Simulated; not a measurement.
# CH₅FSSiZn: a spread of methods and bases

How do the results and run time of CH₅FSSiZn respond when the settings are drawn wide?

The runs use an electronic-structure code, Gaussian basis; the settings change from run to run.

## 1. The relaxed structure

An earlier PBE0-D4 in a triple-zeta def2 set relaxation fixed the geometry.

10 atoms, charge 0, spin multiplicity 1.

Atoms are counted from 1 here; the program's logs count them from 0.

Bond lengths: C1–Si2 1.866 Å, C1–H6 1.094 Å, C1–H7 1.092 Å, C1–H8 1.094 Å, Si2–S3 2.146 Å, Si2–H9 1.488 Å, Si2–H10 1.485 Å, S3–Zn4 2.135 Å, Zn4–F5 1.748 Å. Angles: Si2–C1–H6 111.5°, Si2–C1–H7 110.7°, Si2–C1–H8 110.1°, H6–C1–H7 108.3°, H6–C1–H8 107.7°, H7–C1–H8 108.5°, C1–Si2–S3 112.7°, C1–Si2–H9 109.6°, C1–Si2–H10 110.9°, S3–Si2–H9 110.3°, S3–Si2–H10 104.4°, H9–Si2–H10 108.8°, Si2–S3–Zn4 98.3°, S3–Zn4–F5 179.4°.

## 2. B2GP-PLYP/ANO-RCC-VTZP

This run has multiplicity 3, a point charge of 2.00 e beside it.

Input file in.yaml:

```yaml
crystal:
  periodic: [false, false, false]
  atoms:
    - {symbol: C, position_ang: [-1.218948, -0.138008, 0.618241]}
    - {symbol: Si, position_ang: [0.254281, -1.096795, -0.007182]}
    - {symbol: S, position_ang: [2.108336, -0.062240, 0.308272]}
    - {symbol: Zn, position_ang: [1.659774, 1.717495, -0.783140]}
    - {symbol: F, position_ang: [1.296592, 3.184194, -1.662320]}
    - {symbol: H, position_ang: [-1.366815, 0.785368, 0.051432]}
    - {symbol: H, position_ang: [-1.090727, 0.123307, 1.670595]}
    - {symbol: H, position_ang: [-2.128044, -0.737695, 0.518334]}
    - {symbol: H, position_ang: [0.074085, -1.403871, -1.451624]}
    - {symbol: H, position_ang: [0.411475, -2.371756, 0.737393]}
basis:
  gaussian: {orbitals: ANO-RCC-VTZP, point_charges: [{charge: 2.00, position_ang: [5.637, -0.368, -0.326]}]}
magnetization: {spin_polarized: true, initial_magnetization: 2}
hamiltonian: {xc: {name: B2GP-PLYP}}
output: {forces: true}
```

On the command line:

```bash
$ dft run in.yaml --threads 4 --pin off --events-out ev --progress --plain --max-ram 10444MiB
```

Output:

```text
Functional definition: B2GP-PLYP
  name "B2GP-PLYP"
  cite "Karton, Tarnopolsky, Lamère, Schatz & Martin, J. Phys. Chem. A 112, 12868 (2008) doi:10.1021/jp801805p"
  cite "Becke, Phys. Rev. A 38, 3098 (1988) doi:10.1103/PhysRevA.38.3098"
  cite "Lee, Yang & Parr, Phys. Rev. B 37, 785 (1988) doi:10.1103/PhysRevB.37.785"
  parameter a = 0.65
  parameter c = 0.36
  exchange = (1 - a)*b88_x + a*exact_x
  correlation = (1 - c)*lyp_c + c*(mp2_os + mp2_ss)
1565 factors; integrals over basis functions are off by at most 1.2e-3 eV
mean field evaluation 1: about -71426.8136 eV, gradient 3.7e1 eV
mean field evaluation 2: about -71427.0184 eV, gradient 3.7e1 eV
mean field evaluation 4: about -71433.0881 eV, gradient 7.6e0 eV
mean field evaluation 8: about -71433.5754 eV, gradient 1.1e0 eV
mean field evaluation 16: about -71433.6195 eV, gradient 5.0e-2 eV
mean field evaluation 32: about -71433.6197 eV, gradient 3.5e-5 eV
mean field -71433.61966456 eV, -2625.1371032260 hartree, gradient 9.4e-6 eV, S^2 2.010050; 2 other end points of the search recorded, 0 dependent functions left out
17 core orbitals not correlated, not the lowest: weight in the atoms' cores, before any rotation towards them, 1.000 or more for the frozen orbitals, at most 0.000 for the correlated occupied ones
reference -71433.61984282 eV, -2625.1371097769 hartree; 24, 22 occupied and 216, 218 virtual orbitals, 1565 factors
second order -48.31478483 eV of doubles, -0.00000000 eV of singles
the calculation of the forces begins
Total energy: -71451.01316536 eV, -2625.7763025906 hartree
Relativity: scalar
Atom 0 at    -1.218948    -0.138008     0.618241 Å, force     0.098678     0.722422     0.179566 eV/Å
Atom 1 at     0.254281    -1.096795    -0.007182 Å, force    -2.015238    -1.311451     0.823988 eV/Å
Atom 2 at     2.108336    -0.062240     0.308272 Å, force     4.294375    -1.235419    -1.271258 eV/Å
Atom 3 at     1.659774     1.717495    -0.783140 Å, force    -0.342714     2.023305    -0.894216 eV/Å
Atom 4 at     1.296592     3.184194    -1.662320 Å, force     0.304811    -1.128736     0.606637 eV/Å
Atom 5 at    -1.366815     0.785368     0.051432 Å, force    -0.020887    -0.123579     0.067089 eV/Å
Atom 6 at    -1.090727     0.123307     1.670595 Å, force    -0.020940    -0.084935    -0.136741 eV/Å
Atom 7 at    -2.128044    -0.737695     0.518334 Å, force     0.287955    -0.102891    -0.079611 eV/Å
Atom 8 at     0.074085    -1.403871    -1.451624 Å, force     0.548675     0.343562    -0.028930 eV/Å
Atom 9 at     0.411475    -2.371756     0.737393 Å, force     0.251768     0.322187    -0.152195 eV/Å
Dipole moment:    -3.056918    -0.246693     0.194897 e Å
```

Run time: 81 s. Hardware: 4 threads of Intel Xeon Platinum 8175M at 2.50GHz, shared host; peak memory 1.6 GiB.

Largest force 4.646 eV/Å, dipole 14.76 D, ⟨S²⟩ 2.010.

## 3. B3LYP/6-31G*

Set apart from the defaults: unrestricted orbitals.

in.yaml, as its differences from that of step 2:

```diff
@@ -14,5 +14,5 @@
 basis:
-  gaussian: {orbitals: ANO-RCC-VTZP, point_charges: [{charge: 2.00, position_ang: [5.637, -0.368, -0.326]}]}
-magnetization: {spin_polarized: true, initial_magnetization: 2}
-hamiltonian: {xc: {name: B2GP-PLYP}}
+  gaussian: {orbitals: "6-31G*"}
+magnetization: {spin_polarized: true, initial_magnetization: 0}
+hamiltonian: {xc: {name: B3LYP}}
 output: {forces: true}
```

Same command.

Output:

```text
Functional definition: B3LYP
  name "B3LYP"
  cite "Stephens, Devlin, Chabalowski & Frisch, J. Phys. Chem. 98, 11623 (1994) doi:10.1021/j100096a001"
  cite "Becke, Phys. Rev. A 38, 3098 (1988) doi:10.1103/PhysRevA.38.3098"
  cite "Lee, Yang & Parr, Phys. Rev. B 37, 785 (1988) doi:10.1103/PhysRevB.37.785"
  cite "Vosko, Wilk & Nusair, Can. J. Phys. 58, 1200 (1980) doi:10.1139/p80-159"
  parameter a0 = 0.2
  parameter ax = 0.72
  parameter ac = 0.81
  exchange = (1 - a0 - ax)*slater_x + ax*b88_x + a0*exact_x
  correlation = (1 - ac)*vwn_rpa_c + ac*lyp_c
1085 factors; integrals over basis functions are off by at most 7.2e-4 eV
mean field evaluation 1: about -70955.0916 eV, gradient 4.7e1 eV
mean field evaluation 2: about -70934.1183 eV, gradient 9.4e1 eV
mean field evaluation 4: about -70963.2781 eV, gradient 4.0e0 eV
mean field evaluation 8: about -70963.4873 eV, gradient 5.6e-1 eV
mean field evaluation 16: about -70963.4891 eV, gradient 2.6e-4 eV
mean field -70963.48913926 eV, -2607.8601250871 hartree, gradient 4.8e-5 eV, S^2 0.000000; 0 other end points of the search recorded, 0 dependent functions left out
the calculation of the forces begins
reference -70963.48942163 eV, -2607.8601354642 hartree; 40, 40 occupied and 74, 74 virtual orbitals, 1085 factors
Total energy: -70963.48942163 eV, -2607.8601354642 hartree
Atom 0 at    -1.218948    -0.138008     0.618241 Å, force    -0.127773     0.064644     0.012834 eV/Å
Atom 1 at     0.254281    -1.096795    -0.007182 Å, force     0.104177    -0.325448    -0.084011 eV/Å
Atom 2 at     2.108336    -0.062240     0.308272 Å, force     0.250965     0.264466    -0.024145 eV/Å
Atom 3 at     1.659774     1.717495    -0.783140 Å, force    -0.138606     0.554006    -0.346387 eV/Å
Atom 4 at     1.296592     3.184194    -1.662320 Å, force     0.160037    -0.651287     0.390593 eV/Å
Atom 5 at    -1.366815     0.785368     0.051432 Å, force    -0.043459     0.113695    -0.034985 eV/Å
Atom 6 at    -1.090727     0.123307     1.670595 Å, force    -0.025304     0.034152     0.103881 eV/Å
Atom 7 at    -2.128044    -0.737695     0.518334 Å, force    -0.112496    -0.033726     0.009232 eV/Å
Atom 8 at     0.074085    -1.403871    -1.451624 Å, force    -0.030538     0.018159    -0.020766 eV/Å
Atom 9 at     0.411475    -2.371756     0.737393 Å, force    -0.037003    -0.038661    -0.006245 eV/Å
Dipole moment:    -0.300883    -0.200943     0.131640 e Å
```

It took 3.8 s on 4 threads of Intel Xeon Platinum 8175M at 2.50GHz, shared host; peak memory 0.42 GiB.

Largest force 0.776 eV/Å, dipole 1.85 D, ⟨S²⟩ 0.000.

## 4. PBE-QIDH/def2-TZVPD

in.yaml, as its differences from that of step 3:

```diff
@@ -14,5 +14,3 @@
 basis:
-  gaussian: {orbitals: "6-31G*"}
-magnetization: {spin_polarized: true, initial_magnetization: 0}
-hamiltonian: {xc: {name: B3LYP}}
-output: {forces: true}
+  gaussian: {orbitals: def2-TZVPD}
+hamiltonian: {xc: {name: PBE-QIDH}}
```

Launched as before.

Output:

```text
Functional definition: PBE-QIDH
  name "PBE-QIDH"
  cite "Brémond, Sancho-García, Pérez-Jiménez & Adamo, J. Chem. Phys. 141, 031101 (2014) doi:10.1063/1.4890314"
  cite "Perdew, Burke & Ernzerhof, Phys. Rev. Lett. 77, 3865 (1996) doi:10.1103/PhysRevLett.77.3865"
  parameter a = 3^(-1/3)
  parameter c = 1/3
  exchange = (1 - a)*pbe_x + a*exact_x
  correlation = (1 - c)*pbe_c + c*(mp2_os + mp2_ss)
1825 factors; integrals over basis functions are off by at most 8.9e-4 eV
mean field evaluation 1: about -70926.5750 eV, gradient 5.0e1 eV
mean field evaluation 2: about -70926.7585 eV, gradient 5.0e1 eV
mean field evaluation 4: about -70931.4249 eV, gradient 7.7e0 eV
mean field evaluation 8: about -70931.5070 eV, gradient 1.1e0 eV
mean field evaluation 16: about -70931.5085 eV, gradient 2.6e-4 eV
mean field -70931.50854831 eV, -2606.6848600472 hartree, gradient 5.1e-6 eV, S^2 0.000000; 0 other end points of the search recorded, 0 dependent functions left out
17 core orbitals not correlated, not the lowest: weight in the atoms' cores, before any rotation towards them, 1.000 or more for the frozen orbitals, at most 0.000 for the correlated occupied ones
reference -70931.50856928 eV, -2606.6848608176 hartree; 23, 23 occupied and 222, 222 virtual orbitals, 1825 factors
second order -42.07475109 eV of doubles, -0.00000000 eV of singles
Total energy: -70945.53348631 eV, -2607.2002670120 hartree
```

Run time: 9 s. Hardware: 4 threads of Intel Xeon Platinum 8175M at 2.50GHz, shared host; peak memory 0.91 GiB.

## 5. PBE0-DH/cc-pVTZ-DK

in.yaml, as its differences from that of step 4:

```diff
@@ -14,3 +14,4 @@
 basis:
-  gaussian: {orbitals: def2-TZVPD}
-hamiltonian: {xc: {name: PBE-QIDH}}
+  gaussian: {orbitals: cc-pVTZ-DK}
+hamiltonian: {xc: {name: PBE0-DH}}
+output: {forces: true}
```

The command is unchanged.

Output:

```text
Functional definition: PBE0-DH
  name "PBE0-DH"
  cite "Brémond & Adamo, J. Chem. Phys. 135, 024106 (2011) doi:10.1063/1.3604569"
  cite "Perdew, Burke & Ernzerhof, Phys. Rev. Lett. 77, 3865 (1996) doi:10.1103/PhysRevLett.77.3865"
  parameter a = 1/2
  parameter c = 1/8
  exchange = (1 - a)*pbe_x + a*exact_x
  correlation = (1 - c)*pbe_c + c*(mp2_os + mp2_ss)
1648 factors; integrals over basis functions are off by at most 1.1e-3 eV
mean field evaluation 1: about -71439.6874 eV, gradient 5.6e1 eV
mean field evaluation 2: about -71439.7844 eV, gradient 5.6e1 eV
mean field evaluation 4: about -71445.2821 eV, gradient 1.1e1 eV
mean field evaluation 8: about -71445.4500 eV, gradient 1.7e-1 eV
mean field evaluation 16: about -71445.4533 eV, gradient 6.2e-5 eV
mean field -71445.45327106 eV, -2625.5719802438 hartree, gradient 8.0e-6 eV, S^2 0.000000; 0 other end points of the search recorded, 0 dependent functions left out
17 core orbitals not correlated, not the lowest: weight in the atoms' cores, before any rotation towards them, 1.000 or more for the frozen orbitals, at most 0.000 for the correlated occupied ones
reference -71445.45329879 eV, -2625.5719812629 hartree; 23, 23 occupied and 226, 226 virtual orbitals, 1648 factors
second order -52.61808057 eV of doubles, -0.00000000 eV of singles
the calculation of the forces begins
Total energy: -71452.03055886 eV, -2625.8136911122 hartree
Relativity: scalar
Atom 0 at    -1.218948    -0.138008     0.618241 Å, force    -0.120313     0.078389     0.055694 eV/Å
Atom 1 at     0.254281    -1.096795    -0.007182 Å, force    -0.008497    -0.086880    -0.012328 eV/Å
Atom 2 at     2.108336    -0.062240     0.308272 Å, force    -0.064835     0.264812    -0.161912 eV/Å
Atom 3 at     1.659774     1.717495    -0.783140 Å, force    -0.063364     0.250626    -0.148179 eV/Å
Atom 4 at     1.296592     3.184194    -1.662320 Å, force     0.131589    -0.500159     0.301049 eV/Å
Atom 5 at    -1.366815     0.785368     0.051432 Å, force     0.018218    -0.121196     0.073312 eV/Å
Atom 6 at    -1.090727     0.123307     1.670595 Å, force    -0.017839    -0.035554    -0.139891 eV/Å
Atom 7 at    -2.128044    -0.737695     0.518334 Å, force     0.121234     0.079899     0.013174 eV/Å
Atom 8 at     0.074085    -1.403871    -1.451624 Å, force     0.012367     0.016692     0.053117 eV/Å
Atom 9 at     0.411475    -2.371756     0.737393 Å, force    -0.008559     0.053371    -0.034036 eV/Å
Dipole moment:    -0.220415    -0.272019     0.194118 e Å
```

Wall time 22 s (4 threads of Intel Xeon Platinum 8175M at 2.50GHz, shared host); peak memory 0.99 GiB.

Largest force 0.598 eV/Å, dipole 1.92 D.

## 6. B3LYP/aug-cc-pVTZ

This run has charge -1, multiplicity 2, atoms shaken by 0.08 Å, a point charge of 0.50 e beside it, high accuracy, the search for lower states set to off.

Input file in.yaml:

```yaml
crystal:
  periodic: [false, false, false]
  atoms:
    - {symbol: C, position_ang: [-1.175396, -0.102445, 0.637742]}
    - {symbol: Si, position_ang: [0.273401, -1.059913, -0.165349]}
    - {symbol: S, position_ang: [2.068818, -0.082584, 0.244836]}
    - {symbol: Zn, position_ang: [1.566607, 1.724088, -0.783445]}
    - {symbol: F, position_ang: [1.353764, 3.152792, -1.620261]}
    - {symbol: H, position_ang: [-1.435544, 0.965261, 0.113432]}
    - {symbol: H, position_ang: [-0.944829, 0.209234, 1.705011]}
    - {symbol: H, position_ang: [-2.056664, -0.732738, 0.406120]}
    - {symbol: H, position_ang: [-0.031248, -1.415367, -1.448374]}
    - {symbol: H, position_ang: [0.590092, -2.495213, 0.799500]}
basis:
  gaussian: {orbitals: aug-cc-pVTZ, point_charges: [{charge: 0.50, position_ang: [5.482, 0.682, -0.219]}]}
total_charge: -1
magnetization: {spin_polarized: true, initial_magnetization: 1}
hamiltonian: {xc: {name: B3LYP}}
accuracy: high
scf: {lower_state_search: off}
output: {forces: true}
```

Launched as before.

Output:

```text
Functional definition: B3LYP
  name "B3LYP"
  cite "Stephens, Devlin, Chabalowski & Frisch, J. Phys. Chem. 98, 11623 (1994) doi:10.1021/j100096a001"
  cite "Becke, Phys. Rev. A 38, 3098 (1988) doi:10.1103/PhysRevA.38.3098"
  cite "Lee, Yang & Parr, Phys. Rev. B 37, 785 (1988) doi:10.1103/PhysRevB.37.785"
  cite "Vosko, Wilk & Nusair, Can. J. Phys. 58, 1200 (1980) doi:10.1139/p80-159"
  parameter a0 = 0.2
  parameter ax = 0.72
  parameter ac = 0.81
  exchange = (1 - a0 - ax)*slater_x + ax*b88_x + a0*exact_x
  correlation = (1 - ac)*vwn_rpa_c + ac*lyp_c
these checks for a lower state are left out or cut short: stability, starts, cluster_reference, orbital_swaps, neighbouring_geometries, increment
6152 factors; integrals over basis functions are off by at most 4.4e-9 eV
mean field evaluation 1: about -70972.1409 eV, gradient 4.4e1 eV
mean field evaluation 2: about -70961.3791 eV, gradient 8.6e1 eV
mean field evaluation 4: about -70978.5070 eV, gradient 5.0e0 eV
mean field evaluation 8: about -70978.6565 eV, gradient 3.2e-1 eV
mean field evaluation 16: about -70978.6573 eV, gradient 1.1e-3 eV
mean field evaluation 32: about -70978.6573 eV, gradient 9.3e-8 eV
mean field -70978.65725896 eV, -2608.4175432047 hartree, gradient 9.3e-8 eV, S^2 0.750224; 0 other end points of the search recorded, 0 dependent functions left out
the calculation of the forces begins
reference -70978.65731387 eV, -2608.4175452227 hartree; 41, 40 occupied and 359, 360 virtual orbitals, 6152 factors
Total energy: -70978.65731387 eV, -2608.4175452227 hartree
Atom 0 at    -1.175396    -0.102445     0.637742 Å, force    -0.342631     2.280136    -1.074978 eV/Å
Atom 1 at     0.273401    -1.059913    -0.165349 Å, force     0.438692    -1.395350     4.886808 eV/Å
Atom 2 at     2.068818    -0.082584     0.244836 Å, force     1.156072     0.269575    -0.030592 eV/Å
Atom 3 at     1.566607     1.724088    -0.783445 Å, force     0.996541    -1.899637     1.225439 eV/Å
Atom 4 at     1.353764     3.152792    -1.620261 Å, force    -0.648558     2.618037    -1.535889 eV/Å
Atom 5 at    -1.435544     0.965261     0.113432 Å, force     0.801835    -2.466670     0.882258 eV/Å
Atom 6 at    -0.944829     0.209234     1.705011 Å, force    -0.649081    -0.976484    -1.166107 eV/Å
Atom 7 at    -2.056664    -0.732738     0.406120 Å, force     0.071366     0.433828     0.973083 eV/Å
Atom 8 at    -0.031248    -1.415367    -1.448374 Å, force    -0.539910    -0.680807    -2.589270 eV/Å
Atom 9 at     0.590092    -2.495213     0.799500 Å, force    -0.865219     1.890618    -1.589675 eV/Å
Dipole moment:    -3.327749    -0.212418    -0.065161 e Å
Checks for a lower state left out: stability, starts, cluster_reference, orbital_swaps, neighbouring_geometries, increment
```

Run time: 100 s. Hardware: 4 threads of Intel Xeon Platinum 8175M at 2.50GHz, shared host; peak memory 5.9 GiB.

Largest force 5.101 eV/Å, ⟨S²⟩ 0.750.

## 7. wB97/pcseg-2

This run has charge +1, multiplicity 2, density fitting with def2-universal-jkfit.

Input file in.yaml:

```yaml
crystal:
  periodic: [false, false, false]
  atoms:
    - {symbol: C, position_ang: [-1.218948, -0.138008, 0.618241]}
    - {symbol: Si, position_ang: [0.254281, -1.096795, -0.007182]}
    - {symbol: S, position_ang: [2.108336, -0.062240, 0.308272]}
    - {symbol: Zn, position_ang: [1.659774, 1.717495, -0.783140]}
    - {symbol: F, position_ang: [1.296592, 3.184194, -1.662320]}
    - {symbol: H, position_ang: [-1.366815, 0.785368, 0.051432]}
    - {symbol: H, position_ang: [-1.090727, 0.123307, 1.670595]}
    - {symbol: H, position_ang: [-2.128044, -0.737695, 0.518334]}
    - {symbol: H, position_ang: [0.074085, -1.403871, -1.451624]}
    - {symbol: H, position_ang: [0.411475, -2.371756, 0.737393]}
basis:
  gaussian: {orbitals: pcseg-2, fitting: {mean_field: def2-universal-jkfit}}
total_charge: 1
magnetization: {spin_polarized: true, initial_magnetization: 1}
hamiltonian: {xc: {name: wB97}}
output: {forces: true}
```

Launched as before.

Output:

```text
Functional definition: wB97
  name "wB97"
  cite "Chai & Head-Gordon, J. Chem. Phys. 128, 084106 (2008) doi:10.1063/1.2834918"
  cite "Becke, J. Chem. Phys. 107, 8554 (1997) doi:10.1063/1.475007"
  parameter omega = 0.4/bohr
  parameter cx1 = 1.13116
  parameter cx2 = -2.74915
  parameter cx3 = 12.0900
  parameter cx4 = -5.71642
  parameter css1 = -2.55352
  parameter css2 = 11.8926
  parameter css3 = -26.9452
  parameter css4 = 17.0927
  parameter cos1 = 3.99051
  parameter cos2 = -17.0066
  parameter cos3 = 1.07292
  parameter cos4 = 8.88211
  # The coefficients of nought are those of the uniform gas.
  exchange = spin_sum(e_x_unif_sr(omega)*poly(b97_u_x, 1, cx1, cx2, cx3, cx4)) + exact_x_lr(omega)
  correlation = spin_sum(e_c_pw_same_spin*poly(b97_u_same, 1, css1, css2, css3, css4))
      + integral(e_c_pw_opposite_spin*poly(b97_u_opposite, 1, cos1, cos2, cos3, cos4))
762 factors; integrals over basis functions are off by at most 1.2e0 eV
762 factors; integrals over basis functions are off by at most 3.5e-5 eV
mean field evaluation 1: about -70956.3779 eV, gradient 6.0e1 eV
mean field evaluation 2: about -70920.4575 eV, gradient 1.2e2 eV
mean field evaluation 4: about -70968.1137 eV, gradient 8.5e0 eV
mean field evaluation 8: about -70968.3434 eV, gradient 3.0e-1 eV
mean field evaluation 16: about -70968.3588 eV, gradient 1.1e-2 eV
mean field -70968.35876378 eV, -2608.0390804877 hartree, gradient 6.9e-5 eV, S^2 0.756516; 2 other end points of the search recorded, 0 dependent functions left out
the calculation of the forces begins
reference -70968.35875039 eV, -2608.0390799954 hartree; 40, 39 occupied and 214, 215 virtual orbitals, 762 factors
Total energy: -70968.35875039 eV, -2608.0390799954 hartree
Atom 0 at    -1.218948    -0.138008     0.618241 Å, force     0.528432     0.633171     0.097906 eV/Å
Atom 1 at     0.254281    -1.096795    -0.007182 Å, force    -2.039379    -1.812019     0.124981 eV/Å
Atom 2 at     2.108336    -0.062240     0.308272 Å, force     0.776366    -0.136599     0.355788 eV/Å
Atom 3 at     1.659774     1.717495    -0.783140 Å, force    -0.226758     1.784569    -0.991291 eV/Å
Atom 4 at     1.296592     3.184194    -1.662320 Å, force     0.173773    -0.940943     0.547889 eV/Å
Atom 5 at    -1.366815     0.785368     0.051432 Å, force    -0.088935    -0.008219     0.028203 eV/Å
Atom 6 at    -1.090727     0.123307     1.670595 Å, force    -0.109141    -0.023715    -0.008786 eV/Å
Atom 7 at    -2.128044    -0.737695     0.518334 Å, force     0.214522    -0.142434    -0.075841 eV/Å
Atom 8 at     0.074085    -1.403871    -1.451624 Å, force     0.518828     0.344997     0.003127 eV/Å
Atom 9 at     0.411475    -2.371756     0.737393 Å, force     0.252291     0.301192    -0.081976 eV/Å
Dipole moment:    -0.014500    -0.953787     0.535742 e Å
```

Run time: 20 s. Hardware: 4 threads of Intel Xeon Platinum 8175M at 2.50GHz, shared host; peak memory 1.1 GiB.

Largest force 2.731 eV/Å, ⟨S²⟩ 0.757.

(Continued in part 2 of 2.)
